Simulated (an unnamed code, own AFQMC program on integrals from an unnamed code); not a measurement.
# C2H6AlO (doublet): quantum Monte Carlo beside coupled cluster as a fragment species, def2-SVP

Aim: compute C2H6AlO (doublet) with auxiliary-field quantum Monte Carlo on the same integrals as coupled cluster, and set the energies side by side.

Computed with the unnamed code, Gaussian basis, and an in-house AFQMC program on its integrals; all values are calculated. Level: def2-SVP, frozen cores.

To be run: PBE (unrestricted); r2SCAN (unrestricted); CCSD(T) on UHF; PBE0 (unrestricted); B3LYP (unrestricted); CCSD(T) on UHF; wB97M-V (unrestricted); B2PLYP (unrestricted); CCSD(T) on UHF; PBE (unrestricted); r2SCAN (unrestricted); PBE0 (unrestricted); B3LYP (unrestricted); wB97M-V (unrestricted); B2PLYP (unrestricted); Phaseless AFQMC, CISD trial on UHF; Phaseless AFQMC, single-determinant trial on UHF.

2 further runs of the same task are left out: 2 that didn't finish.

## 1. The system

The geometry is a PBE0/def2-SVP stationary point (not a proven minimum).

10 atoms, charge 0, spin multiplicity 2.

Atoms are counted from 1 here; the program's logs count them from 0.

Bond lengths: Al1–C2 1.972 Å, Al1–O3 1.707 Å, C2–H5 1.103 Å, C2–H6 1.102 Å, C2–H7 1.101 Å, O3–C4 1.385 Å, C4–H8 1.106 Å, C4–H9 1.106 Å, C4–H10 1.104 Å. Angles: C2–Al1–O3 116.0°, Al1–C2–H5 109.3°, Al1–C2–H6 109.9°, Al1–C2–H7 112.2°, H5–C2–H6 108.2°, H5–C2–H7 107.7°, H6–C2–H7 109.3°, Al1–O3–C4 143.2°, O3–C4–H8 112.3°, O3–C4–H9 112.3°, O3–C4–H10 110.2°, H8–C4–H9 107.2°, H8–C4–H10 107.3°, H9–C4–H10 107.3°.

## 2. PBE (unrestricted)

in.yaml

```yaml
crystal:
  periodic: [false, false, false]
  atoms:
    - {symbol: Al, position_ang: [0.858907, 0.265174, -0.575902]}
    - {symbol: C, position_ang: [1.355857, -1.288947, -1.682675]}
    - {symbol: O, position_ang: [-0.671137, 0.951174, -0.893729]}
    - {symbol: C, position_ang: [-1.525353, 1.977534, -0.524648]}
    - {symbol: H, position_ang: [1.912949, -0.942485, -2.569835]}
    - {symbol: H, position_ang: [0.447603, -1.809802, -2.027161]}
    - {symbol: H, position_ang: [1.998246, -1.998640, -1.139688]}
    - {symbol: H, position_ang: [-1.783772, 1.943079, 0.550308]}
    - {symbol: H, position_ang: [-1.092936, 2.975436, -0.725969]}
    - {symbol: H, position_ang: [-2.470763, 1.909877, -1.091301]}
basis:
  gaussian: {orbitals: def2-SVP}
magnetization: {spin_polarized: true, initial_magnetization: 1}
hamiltonian: {xc: {name: PBE}}
output: {orbitals: {seedname: orbitals}}
```

The run is started by

```
dft run in.yaml --threads 1 --pin off --events-out ev --progress --plain --max-ram 5632MiB --backend cpu
```

The program printed:

```text
Functional definition: PBE
  name "PBE"
  cite "Perdew, Burke & Ernzerhof, Phys. Rev. Lett. 77, 3865 (1996) doi:10.1103/PhysRevLett.77.3865"
  parent pbe
  parameter kappa = 0.804
  parameter beta = 0.06672455060314922
  exchange = pbe_x(kappa = kappa, mu = beta*pi^2/3)
  correlation = pbe_c(beta = beta)
1000 factors; their error is unknown
mean field evaluation 1: about -10786.5020 eV, gradient 5.6e1 eV
mean field evaluation 2: about -10698.7566 eV, gradient 1.3e2 eV
mean field evaluation 4: about -10801.1851 eV, gradient 8.9e0 eV
mean field evaluation 8: about -10801.5936 eV, gradient 5.2e-2 eV
mean field evaluation 16: about -10801.5516 eV, gradient 3.5e-5 eV
mean field -10801.55157004 eV, -396.9496986444 hartree, gradient 3.5e-5 eV, S^2 0.751842; 0 other end points of the search recorded, 0 dependent functions left out
reference -10801.55161236 eV, -396.9497001997 hartree; 20, 19 occupied and 70, 71 virtual orbitals, 1000 factors
Total energy: -10801.55161236 eV, -396.9497001997 hartree
```

It took 2.2 s on 1 thread of AMD EPYC 7R13 (Zen 3), shared host; peak memory 4 GiB.

From the report: ⟨S²⟩ of the determinant 0.752 (pure doublet: 0.75).

## 3. r2SCAN (unrestricted)

Changes to in.yaml since step 2:

```diff
@@ -16,3 +16,2 @@
 magnetization: {spin_polarized: true, initial_magnetization: 1}
-hamiltonian: {xc: {name: PBE}}
-output: {orbitals: {seedname: orbitals}}
+hamiltonian: {xc: {name: r2SCAN}}
```

The command is unchanged.

The program printed:

```text
Functional definition: r2SCAN
  name "r2SCAN"
  cite "Furness, Kaplan, Ning, Perdew & Sun, J. Phys. Chem. Lett. 11, 8208 (2020) doi:10.1021/acs.jpclett.0c02405"
  cite "Furness, Kaplan, Ning, Perdew & Sun, J. Phys. Chem. Lett. 11, 9248 (2020) doi:10.1021/acs.jpclett.0c03077"
  parent r2scan
  parameter k0 = 0.174
  parameter k1 = 0.065
  parameter a1 = 4.9479
  exchange = r2scan_x(k0 = k0, k1 = k1, a1 = a1)
  correlation = r2scan_c
1000 factors; their error is unknown
mean field evaluation 1: about -10795.2416 eV, gradient 5.1e1 eV
mean field evaluation 2: about -10738.0527 eV, gradient 1.1e2 eV
mean field evaluation 4: about -10807.3038 eV, gradient 6.4e0 eV
mean field evaluation 8: about -10807.5292 eV, gradient 2.0e-1 eV
mean field evaluation 16: about -10807.4857 eV, gradient 2.1e-4 eV
mean field -10807.48570405 eV, -397.1677740471 hartree, gradient 4.9e-5 eV, S^2 0.753463; 0 other end points of the search recorded, 0 dependent functions left out
reference -10807.48571946 eV, -397.1677746134 hartree; 20, 19 occupied and 70, 71 virtual orbitals, 1000 factors
Total energy: -10807.48571946 eV, -397.1677746134 hartree
```

Wall time 5.5 s (1 thread of AMD EPYC 7R13 (Zen 3), shared host); peak memory 4 GiB.

From the report: ⟨S²⟩ of the determinant 0.753 (pure doublet: 0.75).

## 4. CCSD(T) on UHF

Changes to in.yaml since step 3:

```diff
@@ -16,2 +16,2 @@
 magnetization: {spin_polarized: true, initial_magnetization: 1}
-hamiltonian: {xc: {name: r2SCAN}}
+correlation: {method: ccsd_t, electrons: outside_noble_gas, hamiltonian_folder: ham}
```

The run is started by

```
dft run in.yaml --threads 1 --pin off --events-out ev --progress --plain --max-ram 16896MiB --backend cuda --devices 0, --max-vram 18GiB
```

The program printed:

```text
Functional definition: HF
  name "HF"
  cite "Fock, Z. Phys. 61, 126 (1930) doi:10.1007/BF01340294"
  parent pbe
  exchange = exact_x
  correlation = 0
893 factors; integrals over basis functions are off by at most 1.2e-3 eV
mean field evaluation 1: about -10767.1647 eV, gradient 2.7e1 eV
mean field evaluation 2: about -10767.1707 eV, gradient 2.7e1 eV
mean field evaluation 4: about -10770.9568 eV, gradient 3.1e0 eV
mean field evaluation 8: about -10771.0747 eV, gradient 2.1e-1 eV
mean field evaluation 16: about -10771.0478 eV, gradient 1.1e0 eV
mean field evaluation 32: about -10768.0291 eV, gradient 1.7e-2 eV
mean field evaluation 64: about -10768.0291 eV, gradient 1.5e-4 eV
mean field -10771.07617165 eV, -395.8297484106 hartree, gradient 2.6e-6 eV, S^2 0.755210; 1 other end points of the search recorded, 0 dependent functions left out
determinant -10771.07617165 eV, -395.8297484106 hartree, with singles and doubles -10786.35567406 eV, -396.3912597672 hartree
determinant -10768.02912121 eV, -395.7177713724 hartree, with singles and doubles -10783.47919220 eV, -396.2855510086 hartree
8 core orbitals not correlated: weight in the atoms' cores, before any rotation towards them, 1.000 or more for the frozen orbitals, at most 0.000 for the correlated occupied ones
reference -10771.07617165 eV, -395.8297484106 hartree; 12, 11 occupied and 70, 71 virtual orbitals, 893 factors
second order -14.12186086 eV of doubles, -0.00000000 eV of singles
cycle   1  -15.27971655 eV  change   -2.1e-4 eV  update   1.1e-3
cycle   2  -15.27955677 eV  change    1.6e-4 eV  update   7.5e-4
cycle   3  -15.27917377 eV  change    3.8e-4 eV  update   3.6e-4
cycle   4  -15.27940133 eV  change   -2.3e-4 eV  update   1.2e-4
cycle   5  -15.27959516 eV  change   -1.9e-4 eV  update   3.2e-5
cycle   6  -15.27965669 eV  change   -6.2e-5 eV  update   1.4e-5
cycle   7  -15.27964913 eV  change    7.6e-6 eV  update   5.6e-6
perturbative correction -0.39942678 eV, -0.0146786635 hartree
Total energy: -10786.75524756 eV, -396.4059438225 hartree
```

Wall time 9 s (1 × NVIDIA H100 80GB HBM3 with 1 thread of AMD EPYC 7R13 (Zen 3), shared host); peak host memory 4 GiB.

From the report: ⟨S²⟩ of the determinant 0.755 (pure doublet: 0.75); correlation -15.6791 eV; T1 0.015; largest double amplitude 0.03.

This run also writes the integrals to the folder ham.

## 5. PBE0 (unrestricted)

Changes to in.yaml since step 4:

```diff
@@ -16,2 +16,3 @@
 magnetization: {spin_polarized: true, initial_magnetization: 1}
-correlation: {method: ccsd_t, electrons: outside_noble_gas, hamiltonian_folder: ham}
+hamiltonian: {xc: {name: PBE0}}
+output: {orbitals: {seedname: orbitals}}
```

The run is started by

```
dft run in.yaml --threads 1 --pin off --events-out ev --progress --plain --max-ram 5632MiB --backend cpu
```

The program printed:

```text
Functional definition: PBE0
  name "PBE0"
  cite "Adamo & Barone, J. Chem. Phys. 110, 6158 (1999) doi:10.1063/1.478522"
  cite "Perdew, Burke & Ernzerhof, Phys. Rev. Lett. 77, 3865 (1996) doi:10.1103/PhysRevLett.77.3865"
  parent pbe
  parameter a = 0.25
  parameter kappa = 0.804
  parameter beta = 0.06672455060314922
  exchange = (1 - a)*pbe_x(kappa = kappa, mu = beta*pi^2/3) + a*exact_x
  correlation = pbe_c(beta = beta)
893 factors; integrals over basis functions are off by at most 1.2e-3 eV
mean field evaluation 1: about -10792.9184 eV, gradient 4.5e1 eV
mean field evaluation 2: about -10771.3438 eV, gradient 8.2e1 eV
mean field evaluation 4: about -10802.3668 eV, gradient 4.1e0 eV
mean field evaluation 8: about -10802.6464 eV, gradient 1.5e-1 eV
mean field evaluation 16: about -10802.6467 eV, gradient 7.9e-5 eV
mean field -10802.64666100 eV, -396.9899424949 hartree, gradient 8.1e-5 eV, S^2 0.752401; 0 other end points of the search recorded, 0 dependent functions left out
reference -10802.64669355 eV, -396.9899436912 hartree; 20, 19 occupied and 70, 71 virtual orbitals, 893 factors
Total energy: -10802.64669355 eV, -396.9899436912 hartree
```

Run time: 3 s. Hardware: 1 thread of AMD EPYC 7R13 (Zen 3), shared host; peak memory 4 GiB.

From the report: ⟨S²⟩ of the determinant 0.752 (pure doublet: 0.75).

## 6. B3LYP (unrestricted)

Changes to in.yaml since step 5:

```diff
@@ -16,3 +16,2 @@
 magnetization: {spin_polarized: true, initial_magnetization: 1}
-hamiltonian: {xc: {name: PBE0}}
-output: {orbitals: {seedname: orbitals}}
+hamiltonian: {xc: {name: B3LYP}}
```

Launched as before.

The program printed:

```text
Functional definition: B3LYP
  name "B3LYP"
  cite "Stephens, Devlin, Chabalowski & Frisch, J. Phys. Chem. 98, 11623 (1994) doi:10.1021/j100096a001"
  cite "Becke, Phys. Rev. A 38, 3098 (1988) doi:10.1103/PhysRevA.38.3098"
  cite "Lee, Yang & Parr, Phys. Rev. B 37, 785 (1988) doi:10.1103/PhysRevB.37.785"
  cite "Vosko, Wilk & Nusair, Can. J. Phys. 58, 1200 (1980) doi:10.1139/p80-159"
  parameter a0 = 0.2
  parameter ax = 0.72
  parameter ac = 0.81
  exchange = (1 - a0 - ax)*slater_x + ax*b88_x + a0*exact_x
  correlation = (1 - ac)*vwn_rpa_c + ac*lyp_c
893 factors; integrals over basis functions are off by at most 1.2e-3 eV
mean field evaluation 1: about -10799.5611 eV, gradient 5.0e1 eV
mean field evaluation 2: about -10761.6143 eV, gradient 1.0e2 eV
mean field evaluation 4: about -10811.0014 eV, gradient 5.7e0 eV
mean field evaluation 8: about -10811.3199 eV, gradient 2.7e-1 eV
mean field evaluation 16: about -10811.3204 eV, gradient 1.3e-4 eV
mean field -10811.32035673 eV, -397.3086949336 hartree, gradient 9.8e-6 eV, S^2 0.752099; 0 other end points of the search recorded, 0 dependent functions left out
reference -10811.32061002 eV, -397.3087042419 hartree; 20, 19 occupied and 70, 71 virtual orbitals, 893 factors
Total energy: -10811.32061002 eV, -397.3087042419 hartree
```

Run time: 3 s. Hardware: 1 thread of AMD EPYC 7R13 (Zen 3), shared host; peak memory 4 GiB.

From the report: ⟨S²⟩ of the determinant 0.752 (pure doublet: 0.75).

## 7. CCSD(T) on UHF

Changes to in.yaml since step 6:

```diff
@@ -14,4 +14,4 @@
 basis:
-  gaussian: {orbitals: def2-SVP}
+  gaussian: {orbitals: def2-TZVPP}
 magnetization: {spin_polarized: true, initial_magnetization: 1}
-hamiltonian: {xc: {name: B3LYP}}
+correlation: {method: ccsd_t, electrons: outside_noble_gas}
```

The run is started by

```
dft run in.yaml --threads 1 --pin off --events-out ev --progress --plain --max-ram 16896MiB --backend cuda --devices 0, --max-vram 18GiB
```

The program printed:

```text
Functional definition: HF
  name "HF"
  cite "Fock, Z. Phys. 61, 126 (1930) doi:10.1007/BF01340294"
  parent pbe
  exchange = exact_x
  correlation = 0
1288 factors; integrals over basis functions are off by at most 1.1e-3 eV
mean field evaluation 1: about -10773.5032 eV, gradient 3.1e1 eV
mean field evaluation 2: about -10773.5074 eV, gradient 3.1e1 eV
mean field evaluation 4: about -10778.1808 eV, gradient 3.6e0 eV
mean field evaluation 8: about -10778.3496 eV, gradient 2.5e-1 eV
mean field evaluation 16: about -10778.3097 eV, gradient 1.4e0 eV
mean field evaluation 32: about -10775.4670 eV, gradient 1.1e-2 eV
mean field -10778.35191591 eV, -396.0971270804 hartree, gradient 5.5e-6 eV, S^2 0.755854; 1 other end points of the search recorded, 0 dependent functions left out
determinant -10778.35191591 eV, -396.0971270804 hartree, with singles and doubles -10797.14644666 eV, -396.7878133460 hartree
determinant -10775.46698473 eV, -395.9911078149 hartree, with singles and doubles -10794.39721154 eV, -396.6867808187 hartree
8 core orbitals not correlated: weight in the atoms' cores, before any rotation towards them, 1.000 or more for the frozen orbitals, at most 0.000 for the correlated occupied ones
reference -10778.35191591 eV, -396.0971270804 hartree; 12, 11 occupied and 199, 200 virtual orbitals, 1288 factors
second order -17.66434564 eV of doubles, -0.00000000 eV of singles
cycle   1  -18.56000606 eV  change    -1.4e0 eV  update   2.9e-2
cycle   2  -18.60045837 eV  change   -4.0e-2 eV  update   7.6e-3
cycle   3  -18.60056190 eV  change   -1.0e-4 eV  update   4.3e-3
cycle   4  -18.60154425 eV  change   -9.8e-4 eV  update   1.8e-3
cycle   5  -18.60221921 eV  change   -6.7e-4 eV  update   9.0e-4
cycle   6  -18.60253834 eV  change   -3.2e-4 eV  update   3.4e-4
cycle   7  -18.60262490 eV  change   -8.7e-5 eV  update   1.3e-4
cycle   8  -18.60267035 eV  change   -4.5e-5 eV  update   4.9e-5
cycle   9  -18.60265776 eV  change    1.3e-5 eV  update   1.9e-5
perturbative correction -0.69760791 eV, -0.0256366178 hartree
Total energy: -10797.65218158 eV, -396.8063987616 hartree
```

Run time: 15 s. Hardware: 1 × NVIDIA H100 80GB HBM3 with 1 thread of AMD EPYC 7R13 (Zen 3), shared host; peak host memory 4 GiB.

From the report: ⟨S²⟩ of the determinant 0.756 (pure doublet: 0.75); correlation -19.3003 eV; T1 0.015; largest double amplitude 0.02.

## 8. wB97M-V (unrestricted)

Changes to in.yaml since step 7:

```diff
@@ -14,4 +14,5 @@
 basis:
-  gaussian: {orbitals: def2-TZVPP}
+  gaussian: {orbitals: def2-SVP}
 magnetization: {spin_polarized: true, initial_magnetization: 1}
-correlation: {method: ccsd_t, electrons: outside_noble_gas}
+hamiltonian: {xc: {name: wB97M-V}}
+output: {orbitals: {seedname: orbitals}}
```

The run is started by

```
dft run in.yaml --threads 1 --pin off --events-out ev --progress --plain --max-ram 5632MiB --backend cpu
```

The program printed:

```text
Functional definition: wB97M-V
  name "wB97M-V"
  cite "Mardirossian & Head-Gordon, J. Chem. Phys. 144, 214110 (2016) doi:10.1063/1.4952647"
  cite "Becke, J. Chem. Phys. 107, 8554 (1997) doi:10.1063/1.475007"
  cite "Vydrov & Van Voorhis, J. Chem. Phys. 133, 244103 (2010) doi:10.1063/1.3521275"
  # Of w^i u^j: cxij and so on, Table III.
  parameter omega = 0.3/bohr
  parameter cx = 0.15
  parameter cx01 = 1.007
  parameter cx10 = 0.259
  parameter css00 = 0.443
  parameter css04 = -1.437
  parameter css10 = -4.535
  parameter css20 = -3.390
  parameter css43 = 4.278
  parameter cos00 = 1.000
  parameter cos10 = 1.358
  parameter cos20 = 2.924
  parameter cos21 = -8.812
  parameter cos60 = -1.390
  parameter cos61 = 9.142
  parameter b = 6.0
  parameter c = 0.01
  gx(w, u) = 1 - cx + cx01*u + cx10*w
  gss(w, u) = css00 + css04*u^4 + css10*w + css20*w^2 + css43*w^4*u^3
  gos(w, u) = cos00 + cos10*w + (cos20 + cos21*u)*w^2 + (cos60 + cos61*u)*w^6
  exchange = spin_sum(e_x_unif_sr(omega)*gx(b97_w, b97_u_x)) + cx*exact_x_sr(omega) + exact_x_lr(omega)
  correlation = spin_sum(e_c_pw_mod_same_spin*gss(b97_w, b97_u_same))
      + integral(e_c_pw_mod_opposite_spin*gos(b97_w_opposite, b97_u_opposite)) + vv10(b, c)
893 factors; integrals over basis functions are off by at most 1.2e-3 eV
268 factors; integrals over basis functions are off by at most 9.1e-6 eV
mean field evaluation 1: about -10801.6940 eV, gradient 3.7e1 eV
mean field evaluation 2: about -10800.9244 eV, gradient 4.2e1 eV
mean field evaluation 4: about -10807.8060 eV, gradient 1.6e0 eV
mean field evaluation 8: about -10807.9509 eV, gradient 1.5e-1 eV
mean field evaluation 16: about -10807.9516 eV, gradient 5.9e-4 eV
mean field -10807.95164777 eV, -397.1848971627 hartree, gradient 7.6e-5 eV, S^2 0.751730; 0 other end points of the search recorded, 0 dependent functions left out
reference -10807.95169417 eV, -397.1848988679 hartree; 20, 19 occupied and 70, 71 virtual orbitals, 893 factors
Total energy: -10807.95169417 eV, -397.1848988679 hartree
```

It took 12 s on 1 thread of AMD EPYC 7R13 (Zen 3), shared host; peak memory 4 GiB.

From the report: ⟨S²⟩ of the determinant 0.752 (pure doublet: 0.75).

## 9. B2PLYP (unrestricted)

Changes to in.yaml since step 8:

```diff
@@ -16,3 +16,3 @@
 magnetization: {spin_polarized: true, initial_magnetization: 1}
-hamiltonian: {xc: {name: wB97M-V}}
-output: {orbitals: {seedname: orbitals}}
+hamiltonian: {xc: {name: B2PLYP}}
+correlation: {electrons: outside_noble_gas}
```

Same command.

The program printed:

```text
Functional definition: B2PLYP
  name "B2PLYP"
  cite "Grimme, J. Chem. Phys. 124, 034108 (2006) doi:10.1063/1.2148954"
  cite "Becke, Phys. Rev. A 38, 3098 (1988) doi:10.1103/PhysRevA.38.3098"
  cite "Lee, Yang & Parr, Phys. Rev. B 37, 785 (1988) doi:10.1103/PhysRevB.37.785"
  parameter a = 0.53
  parameter c = 0.27
  exchange = (1 - a)*b88_x + a*exact_x
  correlation = (1 - c)*lyp_c + c*(mp2_os + mp2_ss)
893 factors; integrals over basis functions are off by at most 1.2e-3 eV
mean field evaluation 1: about -10791.6755 eV, gradient 3.8e1 eV
mean field evaluation 2: about -10791.6779 eV, gradient 3.8e1 eV
mean field evaluation 4: about -10798.0077 eV, gradient 6.8e0 eV
mean field evaluation 8: about -10798.2029 eV, gradient 2.8e-1 eV
mean field evaluation 16: about -10798.2047 eV, gradient 5.9e-4 eV
mean field -10798.20470298 eV, -396.8267035486 hartree, gradient 1.8e-6 eV, S^2 0.753736; 0 other end points of the search recorded, 0 dependent functions left out
8 core orbitals not correlated: weight in the atoms' cores, before any rotation towards them, 1.000 or more for the frozen orbitals, at most 0.000 for the correlated occupied ones
reference -10798.20486520 eV, -396.8267095101 hartree; 12, 11 occupied and 70, 71 virtual orbitals, 893 factors
second order -17.31863222 eV of doubles, -0.00000000 eV of singles
Total energy: -10802.88089590 eV, -396.9985504687 hartree
```

Wall time 3.5 s (1 thread of AMD EPYC 7R13 (Zen 3), shared host); peak memory 4 GiB.

From the report: ⟨S²⟩ of the determinant 0.754 (pure doublet: 0.75).

## 10. CCSD(T) on UHF

Changes to in.yaml since step 9:

```diff
@@ -14,5 +14,4 @@
 basis:
-  gaussian: {orbitals: def2-SVP}
+  gaussian: {orbitals: "def2-QZVPP.json"}
 magnetization: {spin_polarized: true, initial_magnetization: 1}
-hamiltonian: {xc: {name: B2PLYP}}
-correlation: {electrons: outside_noble_gas}
+correlation: {method: ccsd_t, electrons: outside_noble_gas}
```

The run is started by

```
dft run in.yaml --threads 1 --pin off --events-out ev --progress --plain --max-ram 16896MiB --backend cuda --devices 0, --max-vram 18GiB
```

The program printed:

```text
Functional definition: HF
  name "HF"
  cite "Fock, Z. Phys. 61, 126 (1930) doi:10.1007/BF01340294"
  parent pbe
  exchange = exact_x
  correlation = 0
2502 factors; integrals over basis functions are off by at most 8.0e-4 eV
mean field evaluation 1: about -10773.3614 eV, gradient 3.3e1 eV
mean field evaluation 2: about -10773.3632 eV, gradient 3.3e1 eV
mean field evaluation 4: about -10778.5706 eV, gradient 3.8e0 eV
mean field evaluation 8: about -10778.7568 eV, gradient 2.7e-1 eV
mean field evaluation 16: about -10778.7135 eV, gradient 1.5e0 eV
mean field evaluation 32: about -10775.9059 eV, gradient 3.6e-2 eV
mean field -10778.75945553 eV, -396.1121038851 hartree, gradient 7.8e-6 eV, S^2 0.755915; 1 other end points of the search recorded, 0 dependent functions left out
determinant -10778.75945553 eV, -396.1121038851 hartree, with singles and doubles -10798.82905947 eV, -396.8496482263 hartree
determinant -10775.90598755 eV, -396.0072408712 hartree, with singles and doubles -10796.10366500 eV, -396.7494918270 hartree
8 core orbitals not correlated: weight in the atoms' cores, before any rotation towards them, 1.000 or more for the frozen orbitals, at most 0.000 for the correlated occupied ones
reference -10778.75945553 eV, -396.1121038851 hartree; 12, 11 occupied and 401, 402 virtual orbitals, 2502 factors
second order -18.92051756 eV of doubles, -0.00000000 eV of singles
cycle   1  -19.58711906 eV  change    -2.0e0 eV  update   3.2e-2
cycle   2  -19.65700588 eV  change   -7.0e-2 eV  update   8.4e-3
cycle   3  -19.65446840 eV  change    2.5e-3 eV  update   4.7e-3
cycle   4  -19.65380399 eV  change    6.6e-4 eV  update   1.9e-3
cycle   5  -19.65512536 eV  change   -1.3e-3 eV  update   9.7e-4
cycle   6  -19.65533083 eV  change   -2.1e-4 eV  update   3.7e-4
cycle   7  -19.65539903 eV  change   -6.8e-5 eV  update   1.5e-4
cycle   8  -19.65549243 eV  change   -9.3e-5 eV  update   5.5e-5
cycle   9  -19.65547391 eV  change    1.9e-5 eV  update   2.1e-5
perturbative correction -0.78318619 eV, -0.0287815617 hartree
Total energy: -10799.19811564 eV, -396.8632107902 hartree
```

It took 3.6 min on 1 × NVIDIA H100 80GB HBM3 with 1 thread of AMD EPYC 7R13 (Zen 3), shared host; peak host memory 4 GiB.

From the report: ⟨S²⟩ of the determinant 0.756 (pure doublet: 0.75); correlation -20.4387 eV; T1 0.015; largest double amplitude 0.02.

(Part 1 of 2 ends here.)
